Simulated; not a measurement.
# CH₅BN₂: a spread of methods, bases and states

Aim: run CH₅BN₂ under a spread of inputs, and see what each costs and gives.

The runs use an electronic-structure code, Gaussian basis; the settings change from run to run.

### 1 The geometry

The structure was relaxed beforehand with PBE0-D4/def2-TZVP.

9 atoms, charge 0, spin multiplicity 1.

Atoms are counted from 1 here; the program's logs count them from 0.

Bond lengths: B1–C2 1.569 Å, B1–N3 1.603 Å, B1–H5 1.205 Å, B1–H6 1.201 Å, C2–N3 1.283 Å, C2–N4 1.319 Å, N3–H7 1.010 Å, N4–H8 1.003 Å, N4–H9 1.008 Å. Angles: C2–B1–N3 47.7°, C2–B1–H5 116.7°, C2–B1–H6 119.9°, N3–B1–H5 117.5°, N3–B1–H6 115.3°, H5–B1–H6 119.6°, B1–C2–N3 67.5°, B1–C2–N4 157.8°, N3–C2–N4 133.7°, B1–N3–C2 64.8°, B1–N3–H7 153.9°, C2–N3–H7 131.7°, C2–N4–H8 119.7°, C2–N4–H9 122.3°, H8–N4–H9 118.0°.

### 2 RPA/cc-pVDZ

This run has multiplicity 3.

File in.yaml:

```yaml
crystal:
  periodic: [false, false, false]
  atoms:
    - {symbol: B, position_ang: [-0.105127, 1.362564, 0.037098]}
    - {symbol: C, position_ang: [-0.091045, -0.198636, -0.120556]}
    - {symbol: N, position_ang: [1.084196, 0.288359, 0.043706]}
    - {symbol: N, position_ang: [-0.572142, -1.426668, -0.158210]}
    - {symbol: H, position_ang: [-0.470548, 1.795944, 1.100336]}
    - {symbol: H, position_ang: [-0.158239, 2.062055, -0.937630]}
    - {symbol: H, position_ang: [1.936407, -0.119415, 0.400314]}
    - {symbol: H, position_ang: [-1.554506, -1.571530, -0.302001]}
    - {symbol: H, position_ang: [0.019505, -2.238974, -0.080157]}
basis:
  gaussian: {orbitals: cc-pVDZ}
magnetization: {spin_polarized: true, initial_magnetization: 2}
hamiltonian: {xc: {name: HF}}
correlation: {method: rpa}
```

Started as:

```sh
$ dft run in.yaml --threads 2 --pin off --events-out ev --progress --plain --max-ram 4352MiB
```

Log:

```text
Functional definition: HF
  name "HF"
  cite "Fock, Z. Phys. 61, 126 (1930) doi:10.1007/BF01340294"
  parent pbe
  exchange = exact_x
  correlation = 0
750 factors; integrals over basis functions are off by at most 1.3e-3 eV
mean field evaluation 1: about -4735.3683 eV, gradient 2.1e1 eV
mean field evaluation 2: about -4735.6023 eV, gradient 2.1e1 eV
mean field evaluation 4: about -4738.7189 eV, gradient 3.4e0 eV
mean field evaluation 8: about -4739.0577 eV, gradient 5.3e-1 eV
mean field evaluation 16: about -4739.0812 eV, gradient 2.0e-6 eV
mean field evaluation 32: about -4739.0684 eV, gradient 5.4e-1 eV
mean field -4739.08118490 eV, -174.1580212803 hartree, gradient 7.9e-6 eV, S^2 2.029708; 6 other end points of the search recorded, 0 dependent functions left out
4 core orbitals not correlated: weight in the atoms' cores, before any rotation towards them, 1.000 or more for the frozen orbitals, at most 0.000 for the correlated occupied ones
reference -4739.08118490 eV, -174.1580212803 hartree; 12, 10 occupied and 65, 67 virtual orbitals, 750 factors
Total energy: -4755.53718215 eV, -174.7627680250 hartree
```

Wall time 1.6 s (2 threads of Arm Neoverse V2, shared host).

⟨S²⟩ 2.030.

### 3 B97/STO-3G

Set apart from the defaults: charge -1, multiplicity 2, atoms shaken by 0.08 Å.

File in.yaml:

```yaml
crystal:
  periodic: [false, false, false]
  atoms:
    - {symbol: B, position_ang: [-0.074544, 1.408368, -0.074216]}
    - {symbol: C, position_ang: [-0.178281, -0.035536, -0.087272]}
    - {symbol: N, position_ang: [1.182228, 0.299417, 0.072515]}
    - {symbol: N, position_ang: [-0.587141, -1.622645, -0.087906]}
    - {symbol: H, position_ang: [-0.323681, 1.985611, 1.040286]}
    - {symbol: H, position_ang: [-0.019792, 2.206318, -0.898361]}
    - {symbol: H, position_ang: [1.960675, -0.247289, 0.310354]}
    - {symbol: H, position_ang: [-1.443331, -1.598094, -0.339431]}
    - {symbol: H, position_ang: [0.058663, -2.261588, -0.038404]}
basis:
  gaussian: {orbitals: STO-3G}
total_charge: -1
magnetization: {spin_polarized: true, initial_magnetization: 1}
hamiltonian: {xc: {name: B97}}
output: {forces: true}
```

The command is unchanged.

Log, cut to the lines that bear on the results:

```text
Functional definition: B97
  name "B97"
  cite "Becke, J. Chem. Phys. 107, 8554 (1997) doi:10.1063/1.475007"
[...]
      + integral(e_c_pw_opposite_spin*poly(b97_u_opposite, cos0, cos1, cos2))
345 factors; integrals over basis functions are off by at most 5.0e-5 eV
[...]
mean field -4703.19706663 eV, -172.8393042572 hartree, gradient 5.1e-5 eV, S^2 0.753842; 0 other end points of the search recorded, 0 dependent functions left out
[...]
reference -4703.19708072 eV, -172.8393047751 hartree; 16, 15 occupied and 9, 10 virtual orbitals, 345 factors
Total energy: -4703.19708072 eV, -172.8393047751 hartree
Atom 0 at    -0.074544     1.408368    -0.074216 Å, force     1.803165     3.007782     4.259977 eV/Å
Atom 1 at    -0.178281    -0.035536    -0.087272 Å, force     1.298440    -9.261071    -0.164856 eV/Å
Atom 2 at     1.182228     0.299417     0.072515 Å, force    -4.531258     3.642709    -2.235847 eV/Å
Atom 3 at    -0.587141    -1.622645    -0.087906 Å, force     3.412901    12.206970     2.882621 eV/Å
Atom 4 at    -0.323681     1.985611     1.040286 Å, force     0.129990    -0.367381    -1.540454 eV/Å
Atom 5 at    -0.019792     2.206318    -0.898361 Å, force    -0.220591     0.486060    -1.413182 eV/Å
Atom 6 at     1.960675    -0.247289     0.310354 Å, force     2.404261    -1.585487     1.455630 eV/Å
Atom 7 at    -1.443331    -1.598094    -0.339431 Å, force    -9.808870    -1.927683    -3.165949 eV/Å
Atom 8 at     0.058663    -2.261588    -0.038404 Å, force     5.511962    -6.201898    -0.077940 eV/Å
Dipole moment:     0.046996    -0.993285    -0.089484 e Å
```

Wall time 2.1 s (2 threads of Arm Neoverse V2, shared host).

Largest force 12.999 eV/Å, ⟨S²⟩ 0.754.

### 4 B97/6-31G

This run has coordinates scaled by 1.25.

File in.yaml:

```yaml
crystal:
  periodic: [false, false, false]
  atoms:
    - {symbol: B, position_ang: [-0.131409, 1.703205, 0.046372]}
    - {symbol: C, position_ang: [-0.113807, -0.248295, -0.150696]}
    - {symbol: N, position_ang: [1.355245, 0.360449, 0.054632]}
    - {symbol: N, position_ang: [-0.715178, -1.783335, -0.197762]}
    - {symbol: H, position_ang: [-0.588185, 2.244930, 1.375420]}
    - {symbol: H, position_ang: [-0.197799, 2.577569, -1.172037]}
    - {symbol: H, position_ang: [2.420509, -0.149269, 0.500393]}
    - {symbol: H, position_ang: [-1.943132, -1.964412, -0.377501]}
    - {symbol: H, position_ang: [0.024381, -2.798718, -0.100196]}
basis:
  gaussian: {orbitals: 6-31G}
hamiltonian: {xc: {name: B97}}
output: {forces: true}
```

The command is unchanged.

Log, cut to the lines that bear on the results:

```text
Functional definition: B97
  name "B97"
  cite "Becke, J. Chem. Phys. 107, 8554 (1997) doi:10.1063/1.475007"
[...]
      + integral(e_c_pw_opposite_spin*poly(b97_u_opposite, cos0, cos1, cos2))
677 factors; integrals over basis functions are off by at most 2.8e-4 eV
[...]
mean field -4762.85146278 eV, -175.0315628806 hartree, gradient 2.2e-5 eV, S^2 0.000000; 0 other end points of the search recorded, 0 dependent functions left out
[...]
reference -4762.85148037 eV, -175.0315635269 hartree; 15, 15 occupied and 31, 31 virtual orbitals, 677 factors
Total energy: -4762.85148037 eV, -175.0315635269 hartree
Atom 0 at    -0.131409     1.703205     0.046372 Å, force    -0.095319    -0.223827     0.126832 eV/Å
Atom 1 at    -0.113807    -0.248295    -0.150696 Å, force     3.714067    -0.420396     0.931340 eV/Å
Atom 2 at     1.355245     0.360449     0.054632 Å, force    -3.591310    -3.125641     0.449006 eV/Å
Atom 3 at    -0.715178    -1.783335    -0.197762 Å, force     0.491291     0.651759    -0.007893 eV/Å
Atom 4 at    -0.588185     2.244930     1.375420 Å, force     1.121563    -1.427083    -3.174744 eV/Å
Atom 5 at    -0.197799     2.577569    -1.172037 Å, force     0.272062    -2.278536     2.910278 eV/Å
Atom 6 at     2.420509    -0.149269     0.500393 Å, force    -4.147044     1.572368    -1.559416 eV/Å
Atom 7 at    -1.943132    -1.964412    -0.377501 Å, force     5.333933     0.925199     0.726005 eV/Å
Atom 8 at     0.024381    -2.798718    -0.100196 Å, force    -3.099243     4.326158    -0.401408 eV/Å
Dipole moment:    -0.068220    -0.814460     0.076624 e Å
```

Wall time 1.6 s (2 threads of Arm Neoverse V2, shared host).

Largest force 5.462 eV/Å, dipole 3.94 D.

### 5 BLYP/x2c-TZVPPall

File in.yaml:

```yaml
crystal:
  periodic: [false, false, false]
  atoms:
    - {symbol: B, position_ang: [-0.105127, 1.362564, 0.037098]}
    - {symbol: C, position_ang: [-0.091045, -0.198636, -0.120556]}
    - {symbol: N, position_ang: [1.084196, 0.288359, 0.043706]}
    - {symbol: N, position_ang: [-0.572142, -1.426668, -0.158210]}
    - {symbol: H, position_ang: [-0.470548, 1.795944, 1.100336]}
    - {symbol: H, position_ang: [-0.158239, 2.062055, -0.937630]}
    - {symbol: H, position_ang: [1.936407, -0.119415, 0.400314]}
    - {symbol: H, position_ang: [-1.554506, -1.571530, -0.302001]}
    - {symbol: H, position_ang: [0.019505, -2.238974, -0.080157]}
basis:
  gaussian: {orbitals: x2c-TZVPPall}
hamiltonian: {xc: {name: BLYP}}
output: {forces: true}
```

Same command.

Log, cut to the lines that bear on the results:

```text
Functional definition: BLYP
  name "BLYP"
  cite "Becke, Phys. Rev. A 38, 3098 (1988) doi:10.1103/PhysRevA.38.3098"
  cite "Lee, Yang & Parr, Phys. Rev. B 37, 785 (1988) doi:10.1103/PhysRevB.37.785"
[...]
955 factors; their error is unknown
[...]
mean field -4776.27990030 eV, -175.5250488571 hartree, gradient 2.9e-5 eV, S^2 0.000000; 0 other end points of the search recorded, 0 dependent functions left out
[...]
reference -4776.28023790 eV, -175.5250612639 hartree; 15, 15 occupied and 179, 179 virtual orbitals, 955 factors
Total energy: -4776.28023790 eV, -175.5250612639 hartree
Relativity: scalar
Atom 0 at    -0.105127     1.362564     0.037098 Å, force    -0.319279     0.527030     0.019707 eV/Å
Atom 1 at    -0.091045    -0.198636    -0.120556 Å, force    -0.378061     0.176708    -0.105414 eV/Å
Atom 2 at     1.084196     0.288359     0.043706 Å, force     0.705819     0.164893    -0.033772 eV/Å
Atom 3 at    -0.572142    -1.426668    -0.158210 Å, force    -0.188361    -0.311106    -0.004882 eV/Å
Atom 4 at    -0.470548     1.795944     1.100336 Å, force    -0.002876     0.028430    -0.004784 eV/Å
Atom 5 at    -0.158239     2.062055    -0.937630 Å, force    -0.012453     0.025494     0.012326 eV/Å
Atom 6 at     1.936407    -0.119415     0.400314 Å, force     0.348104    -0.146103     0.141804 eV/Å
Atom 7 at    -1.554506    -1.571530    -0.302001 Å, force    -0.344402    -0.112123    -0.052602 eV/Å
Atom 8 at     0.019505    -2.238974    -0.080157 Å, force     0.191508    -0.353222     0.027617 eV/Å
Dipole moment:     0.063510    -1.051667     0.038221 e Å
```

It took 2.7 s on 2 threads of Arm Neoverse V2, shared host.

Largest force 0.726 eV/Å, dipole 5.06 D.

### 6 wB97X/cc-pVTZ-DK

This run has high accuracy.

Changes to in.yaml since step 5:

```diff
@@ -13,4 +13,5 @@
 basis:
-  gaussian: {orbitals: x2c-TZVPPall}
-hamiltonian: {xc: {name: BLYP}}
+  gaussian: {orbitals: cc-pVTZ-DK}
+hamiltonian: {xc: {name: wB97X}}
+accuracy: high
 output: {forces: true}
```

The command is unchanged.

Log, cut to the lines that bear on the results:

```text
Functional definition: wB97X
  name "wB97X"
  cite "Chai & Head-Gordon, J. Chem. Phys. 128, 084106 (2008) doi:10.1063/1.2834918"
  cite "Becke, J. Chem. Phys. 107, 8554 (1997) doi:10.1063/1.475007"
[...]
  # The coefficients of nought are those of the uniform gas.
[...]
      + exact_x_lr(omega)
[...]
      + integral(e_c_pw_opposite_spin*poly(b97_u_opposite, 1, cos1, cos2, cos3, cos4))
3356 factors; integrals over basis functions are off by at most 3.3e-9 eV
396 factors; integrals over basis functions are off by at most 2.5e-9 eV
[...]
mean field -4776.55401882 eV, -175.5351225269 hartree, gradient 3.3e-8 eV, S^2 0.000000; 0 other end points of the search recorded, 0 dependent functions left out
[...]
reference -4776.55401546 eV, -175.5351224037 hartree; 15, 15 occupied and 175, 175 virtual orbitals, 3356 factors
Total energy: -4776.55401546 eV, -175.5351224037 hartree
Relativity: scalar
Atom 0 at    -0.105127     1.362564     0.037098 Å, force    -0.022705     0.090742    -0.005586 eV/Å
Atom 1 at    -0.091045    -0.198636    -0.120556 Å, force    -0.020799     0.123222    -0.027547 eV/Å
Atom 2 at     1.084196     0.288359     0.043706 Å, force     0.182238    -0.040707     0.096932 eV/Å
Atom 3 at    -0.572142    -1.426668    -0.158210 Å, force    -0.061749    -0.294639    -0.002751 eV/Å
Atom 4 at    -0.470548     1.795944     1.100336 Å, force     0.015474    -0.002167    -0.031254 eV/Å
Atom 5 at    -0.158239     2.062055    -0.937630 Å, force    -0.002908    -0.016018     0.031505 eV/Å
Atom 6 at     1.936407    -0.119415     0.400314 Å, force    -0.119626     0.027300    -0.066167 eV/Å
Atom 7 at    -1.554506    -1.571530    -0.302001 Å, force     0.079944     0.016742     0.012919 eV/Å
Atom 8 at     0.019505    -2.238974    -0.080157 Å, force    -0.049868     0.095526    -0.008052 eV/Å
Dipole moment:     0.068928    -1.073255     0.042679 e Å
```

It took 35 s on 2 threads of Arm Neoverse V2, shared host; peak memory 1.2 GiB.

Largest force 0.301 eV/Å, dipole 5.17 D.

### 7 RPA/def2-SVP

This run has atoms shaken by 0.03 Å, relativity set to scalar, the search for lower states set to light.

File in.yaml:

```yaml
crystal:
  periodic: [false, false, false]
  atoms:
    - {symbol: B, position_ang: [-0.132716, 1.370808, -0.024563]}
    - {symbol: C, position_ang: [-0.088055, -0.165846, -0.158185]}
    - {symbol: N, position_ang: [1.130228, 0.227019, 0.000149]}
    - {symbol: N, position_ang: [-0.588564, -1.453555, -0.195068]}
    - {symbol: H, position_ang: [-0.493507, 1.802199, 1.122202]}
    - {symbol: H, position_ang: [-0.119558, 2.067367, -0.940311]}
    - {symbol: H, position_ang: [1.969000, -0.117903, 0.406518]}
    - {symbol: H, position_ang: [-1.610669, -1.539766, -0.278387]}
    - {symbol: H, position_ang: [0.046283, -2.221074, -0.088207]}
basis:
  gaussian: {orbitals: def2-SVP}
hamiltonian: {xc: {name: HF}, pseudopotentials: {relativity: scalar}}
correlation: {method: rpa}
scf: {lower_state_search: light}
```

Same command.

Log:

```text
Functional definition: HF
  name "HF"
  cite "Fock, Z. Phys. 61, 126 (1930) doi:10.1007/BF01340294"
  parent pbe
  exchange = exact_x
  correlation = 0
834 factors; integrals over basis functions are off by at most 1.4e-3 eV
mean field evaluation 1: about -4739.3697 eV, gradient 3.0e1 eV
mean field evaluation 2: about -4739.3724 eV, gradient 3.0e1 eV
mean field evaluation 4: about -4741.7446 eV, gradient 4.2e0 eV
mean field evaluation 8: about -4741.7962 eV, gradient 6.8e-4 eV
mean field -4741.79615601 eV, -174.2577946285 hartree, gradient 2.0e-6 eV, S^2 0.000000; 0 other end points of the search recorded, 0 dependent functions left out
4 core orbitals not correlated: weight in the atoms' cores, before any rotation towards them, 1.000 or more for the frozen orbitals, at most 0.000 for the correlated occupied ones
reference -4741.79615601 eV, -174.2577946285 hartree; 11, 11 occupied and 66, 66 virtual orbitals, 834 factors
Total energy: -4759.11745654 eV, -174.8943406823 hartree
Relativity: scalar
```

Run time: 0.6 s. Hardware: 2 threads of Arm Neoverse V2, shared host.

### 8 B2GP-PLYP/cc-pVDZ

Set apart from the defaults: atoms shaken by 0.03 Å, a point charge of 1.00 e beside it, the search for lower states set to light.

File in.yaml:

```yaml
crystal:
  periodic: [false, false, false]
  atoms:
    - {symbol: B, position_ang: [-0.093950, 1.372408, 0.013634]}
    - {symbol: C, position_ang: [-0.081246, -0.215995, -0.097145]}
    - {symbol: N, position_ang: [1.097050, 0.309765, 0.050279]}
    - {symbol: N, position_ang: [-0.548717, -1.417513, -0.181618]}
    - {symbol: H, position_ang: [-0.496180, 1.799228, 1.139234]}
    - {symbol: H, position_ang: [-0.212234, 2.088088, -0.889637]}
    - {symbol: H, position_ang: [1.963301, -0.108760, 0.425087]}
    - {symbol: H, position_ang: [-1.553826, -1.573154, -0.323258]}
    - {symbol: H, position_ang: [0.029768, -2.246994, -0.103947]}
basis:
  gaussian: {orbitals: cc-pVDZ, point_charges: [{charge: 1.00, position_ang: [6.171, 0.374, 0.302]}]}
hamiltonian: {xc: {name: B2GP-PLYP}}
scf: {lower_state_search: light}
```

Same command.

Log, cut to the lines that bear on the results:

```text
Functional definition: B2GP-PLYP
  name "B2GP-PLYP"
  cite "Karton, Tarnopolsky, Lamère, Schatz & Martin, J. Phys. Chem. A 112, 12868 (2008) doi:10.1021/jp801805p"
  cite "Becke, Phys. Rev. A 38, 3098 (1988) doi:10.1103/PhysRevA.38.3098"
  cite "Lee, Yang & Parr, Phys. Rev. B 37, 785 (1988) doi:10.1103/PhysRevB.37.785"
[...]
750 factors; integrals over basis functions are off by at most 1.4e-3 eV
[...]
mean field -4761.15609876 eV, -174.9692594018 hartree, gradient 6.4e-6 eV, S^2 0.000000; 0 other end points of the search recorded, 0 dependent functions left out
4 core orbitals not correlated: weight in the atoms' cores, before any rotation towards them, 1.000 or more for the frozen orbitals, at most 0.000 for the correlated occupied ones
reference -4761.15620991 eV, -174.9692634865 hartree; 11, 11 occupied and 66, 66 virtual orbitals, 750 factors
second order -17.52601405 eV of doubles, -0.00000000 eV of singles
Total energy: -4767.46557497 eV, -175.2011283758 hartree
```

Run time: 1.4 s. Hardware: 2 threads of Arm Neoverse V2, shared host.

### 9 PBE0/def2-mTZVPP

Options: atoms shaken by 0.03 Å, D4 dispersion, the search for lower states set to light.

File in.yaml:

```yaml
crystal:
  periodic: [false, false, false]
  atoms:
    - {symbol: B, position_ang: [-0.156809, 1.370772, 0.009913]}
    - {symbol: C, position_ang: [-0.048000, -0.217481, -0.059688]}
    - {symbol: N, position_ang: [1.093488, 0.228316, 0.061416]}
    - {symbol: N, position_ang: [-0.553910, -1.409058, -0.167806]}
    - {symbol: H, position_ang: [-0.430699, 1.818076, 1.111144]}
    - {symbol: H, position_ang: [-0.166061, 2.073218, -0.950834]}
    - {symbol: H, position_ang: [1.946431, -0.130753, 0.465316]}
    - {symbol: H, position_ang: [-1.576802, -1.597978, -0.321510]}
    - {symbol: H, position_ang: [0.034256, -2.268076, -0.075831]}
basis:
  gaussian: {orbitals: def2-mTZVPP}
hamiltonian: {xc: {name: PBE0}, dispersion: d4}
scf: {lower_state_search: light}
```

Same command.

Log:

```text
Functional definition: PBE0
  name "PBE0"
  cite "Adamo & Barone, J. Chem. Phys. 110, 6158 (1999) doi:10.1063/1.478522"
  cite "Perdew, Burke & Ernzerhof, Phys. Rev. Lett. 77, 3865 (1996) doi:10.1103/PhysRevLett.77.3865"
  parent pbe
  parameter a = 0.25
  parameter kappa = 0.804
  parameter beta = 0.06672455060314922
  exchange = (1 - a)*pbe_x(kappa = kappa, mu = beta*pi^2/3) + a*exact_x
  correlation = pbe_c(beta = beta)
956 factors; their error is unknown
mean field evaluation 1: about -4762.1106 eV, gradient 5.9e1 eV
mean field evaluation 2: about -4757.5588 eV, gradient 7.3e1 eV
mean field evaluation 4: about -4769.4240 eV, gradient 5.7e0 eV
mean field evaluation 8: about -4769.4866 eV, gradient 2.2e-2 eV
mean field evaluation 16: about -4769.4921 eV, gradient 1.7e-5 eV
mean field -4769.49210920 eV, -175.2756021353 hartree, gradient 1.7e-5 eV, S^2 0.000000; 0 other end points of the search recorded, 0 dependent functions left out
reference -4769.49213801 eV, -175.2756031941 hartree; 15, 15 occupied and 96, 96 virtual orbitals, 956 factors
Total energy: -4769.60217645 eV, -175.2796470319 hartree
```

Wall time 1.4 s (2 threads of Arm Neoverse V2, shared host).

### 10 B3LYP5/def2-TZVPD

Set apart from the defaults: atoms shaken by 0.03 Å, finite nuclei.

File in.yaml:

```yaml
crystal:
  periodic: [false, false, false]
  atoms:
    - {symbol: B, position_ang: [-0.054560, 1.350070, 0.001035]}
    - {symbol: C, position_ang: [-0.051683, -0.218320, -0.073461]}
    - {symbol: N, position_ang: [1.073482, 0.262753, 0.027523]}
    - {symbol: N, position_ang: [-0.569655, -1.469861, -0.162511]}
    - {symbol: H, position_ang: [-0.468945, 1.794142, 1.037759]}
    - {symbol: H, position_ang: [-0.148291, 2.069979, -0.932335]}
    - {symbol: H, position_ang: [1.912270, -0.154976, 0.330961]}
    - {symbol: H, position_ang: [-1.596481, -1.559212, -0.339761]}
    - {symbol: H, position_ang: [0.012720, -2.233623, -0.032517]}
basis:
  gaussian: {orbitals: def2-TZVPD, nuclear_model: gaussian}
hamiltonian: {xc: {name: B3LYP5}}
```

Launched as before.

Log, cut to the lines that bear on the results:

```text
Functional definition: B3LYP5
  name "B3LYP5"
  cite "Stephens, Devlin, Chabalowski & Frisch, J. Phys. Chem. 98, 11623 (1994) doi:10.1021/j100096a001"
  cite "Becke, Phys. Rev. A 38, 3098 (1988) doi:10.1103/PhysRevA.38.3098"
  cite "Lee, Yang & Parr, Phys. Rev. B 37, 785 (1988) doi:10.1103/PhysRevB.37.785"
  cite "Vosko, Wilk & Nusair, Can. J. Phys. 58, 1200 (1980) doi:10.1139/p80-159"
[...]
952 factors; their error is unknown
[...]
mean field -4772.71561060 eV, -175.3940636266 hartree, gradient 1.8e-5 eV, S^2 0.000000; 0 other end points of the search recorded, 0 dependent functions left out
reference -4772.71587964 eV, -175.3940735137 hartree; 15, 15 occupied and 178, 178 virtual orbitals, 952 factors
Total energy: -4772.71587964 eV, -175.3940735137 hartree
```

It took 3.4 s on 2 threads of Arm Neoverse V2, shared host.

### 11 All runs side by side

```csv
level,charge,multiplicity,geometry,functions,energy (eV),time
RPA/cc-pVDZ,0,3,relaxed,81,-4755.537,1.6 s
B97/STO-3G,-1,2,shaken,25,-4703.197,2.1 s
B97/6-31G,0,1,scaled,46,-4762.851,1.6 s
BLYP/x2c-TZVPPall,0,1,relaxed,194,-4776.280,2.7 s
wB97X/cc-pVTZ-DK,0,1,relaxed,190,-4776.554,35 s
RPA/def2-SVP,0,1,shaken,81,-4759.117,0.6 s
B2GP-PLYP/cc-pVDZ,0,1,"shaken, point charge",81,-4767.466,1.4 s
PBE0/def2-mTZVPP,0,1,shaken,111,-4769.602,1.4 s
B3LYP5/def2-TZVPD,0,1,shaken,193,-4772.716,3.4 s
```

### 12 Results

| quantity | value |
| --- | --- |
| runs | 9 |
| quickest | RPA/def2-SVP, 0.6 s |
| slowest | wB97X/cc-pVTZ-DK, 35 s |
| spread of total energies, same state and geometry | 0.3 eV |
| dipole, same state and geometry | 5.06 to 5.17 D |

**Reading.** Run time spans a factor of 58, from RPA/def2-SVP to wB97X/cc-pVTZ-DK. Relativity, where set, shifts totals too. At the PBE0-D4/def2-TZVP geometry and in the same state, other levels leave forces up to 0.73 eV/Å (BLYP/x2c-TZVPPall), against 5.5 eV/Å where the atoms were moved. The dipole changes by 2 % between the lowest and highest value.
